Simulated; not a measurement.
# TiO2: energy landscapes

This session takes TiO2 and sets out to disturb the structure and relax it again and break the symmetry and see whether a relaxation comes back.

Computed with an electronic-structure code (DFT PBE, scalar-relativistic, plane waves, PAW, unless a step's input says otherwise).

3 further runs of the same task are left out: 3 set aside as unsound or not needed.

### Step 1. The structure to begin with

It takes space group P4_2/mnm (No. 136, tetragonal). Conventional cell: a = 4.643 Å, b = 4.643 Å, c = 2.964 Å, α = 90.00°, β = 90.00°, γ = 90.00°. Ti (site symmetry mmm) is surrounded by 6 O at 1.96 to 2.00 Å. Around O (site symmetry m2m) lie 3 Ti at 1.96 to 2.00 Å.

As a file:

```
CELL_PARAMETERS angstrom
4.64306 0.00000 0.00000
0.00000 4.64306 0.00000
0.00000 0.00000 2.96402
ATOMIC_POSITIONS crystal
Ti 0.00000 0.00000 0.00000
Ti 0.50000 0.50000 0.50000
O 0.30511 0.30511 0.00000
O 0.19489 0.80511 0.50000
O 0.69489 0.69489 0.00000
O 0.80511 0.19489 0.50000
```

It is the result of an earlier relaxation at this level (volume 10.65 Å³/atom; gap on the mesh: 1.86 eV).

### Step 2. The reference cell

Reference values: F = -7277.3052 eV; pressure 0.01 GPa; largest force 0.002 eV/Å; gap on the mesh 1.86 eV. It was computed beforehand with the settings of the runs below.

### Step 3. Breaking the symmetry

All atoms moved at random, sigma 0.1 Å a component. Displacements in the unstrained cell, with the mean shift removed:

```tsv
atom	ux (Å)	uy (Å)	uz (Å)
Ti1	0.013	-0.050	-0.113
Ti2	-0.163	0.091	-0.001
O3	0.047	0.028	0.127
O4	0.020	-0.153	-0.040
O5	0.094	0.029	0.015
O6	-0.011	0.055	0.011
```

### Step 4. The disturbed cell, one point

Contents of input.yaml:

```yaml
crystal:
  lattice:
    - [4.643064511, 0.0, 0.0]
    - [0.0, 4.643064511, 0.0]
    - [0.0, 0.0, 2.964024399]
  atoms:
    - { symbol: Ti, position: [0.0026993013, -0.0108720807, -0.0380118247] }
    - { symbol: Ti, position: [0.464854657, 0.5196234378, 0.4995201313] }
    - { symbol: O, position: [0.3152560475, 0.3112030871, 0.042980829] }
    - { symbol: O, position: [0.1991950075, 0.772188563, 0.4864932896] }
    - { symbol: O, position: [0.7151889367, 0.7011832625, 0.0051553663] }
    - { symbol: O, position: [0.80280605, 0.2066737303, 0.5038622085] }
basis:
  ecutwfc: 420
kpoints:
  mp_grid: { grid: [6, 6, 8] }
hamiltonian:
  xc: pbe
scf:
  occupations: { method: gaussian, width: 0.05 }
output:
  forces: true
  stress: true
  eigenvalues: true
```

On the command line:

```
$ dft run input.yaml --threads 1 --pin off --max-ram 2560MiB --backend cpu --events-out ev --progress --plain --runs-dir out
```

Output, shortened:

```text
Warning: RAYON_NUM_THREADS=1 ignored (pool sized by the plan → 1); use --threads N
[...]
Pseudopotentials: kind: paw
Pseudopotential: Ti, paw, valence charge 12, recommended cutoff 420 eV (normal), Ti.paw
Pseudopotential: O, paw, valence charge 6, recommended cutoff 420 eV (normal), O.paw
Functional definition: PBE
[...]
Crystal: 6 atoms, lattice volume = 63.899 Å³
Basis set: ecut = 420 eV, 1241 PW (Γ), exchange–correlation on 64×64×40 points (8 copies of the dense FFT grid, shifted against one another)
Bands: 30, of which v1, the nominal top of the filled ones, is band 24 counted from 1 (23 counted from 0)
Symmetry: 1 space group operations
Space group: P1 (ITA 1), of the structure as read, at distance tolerance 4.0e-5 Å
[...]
SCF converged after 9 iterations
Free energy (F): -7276.479638 eV
[...]
E sigma→0 (E₀):  -7276.479638 eV
Fermi energy:    9.776478 eV
[...]
--- Forces (eV/Å), atoms counted from 1 ---
  atom   1  Ti    -2.77600070     1.64793927    -0.18632056
  atom   2  Ti     4.46406587    -2.52628725     0.67420336
  atom   3  O     -0.66338260    -1.13897846    -1.49591348
  atom   4  O     -2.41494567     3.51040355     0.31822075
  atom   5  O     -0.46225997     0.26847164     0.16228333
  atom   6  O      1.85249601    -1.76152696     0.52753788
[...]
--- Stress (GPa, compression-positive) ---
        6.356848      -8.490298       1.681623
       -8.490298       6.858610       3.870683
        1.681623       3.870683       3.634569
  P = ⅓ Tr σ = 5.6167 GPa (56.167 kbar)
--- Band table (eV; the first three rows and the last of 148) ---
[...]
```

Run time: 13 s. Hardware: 1 thread of Intel Xeon 6975P-C (Granite Rapids), shared host; peak memory 0.52 GiB.

(Part 1 of 3 ends here.)
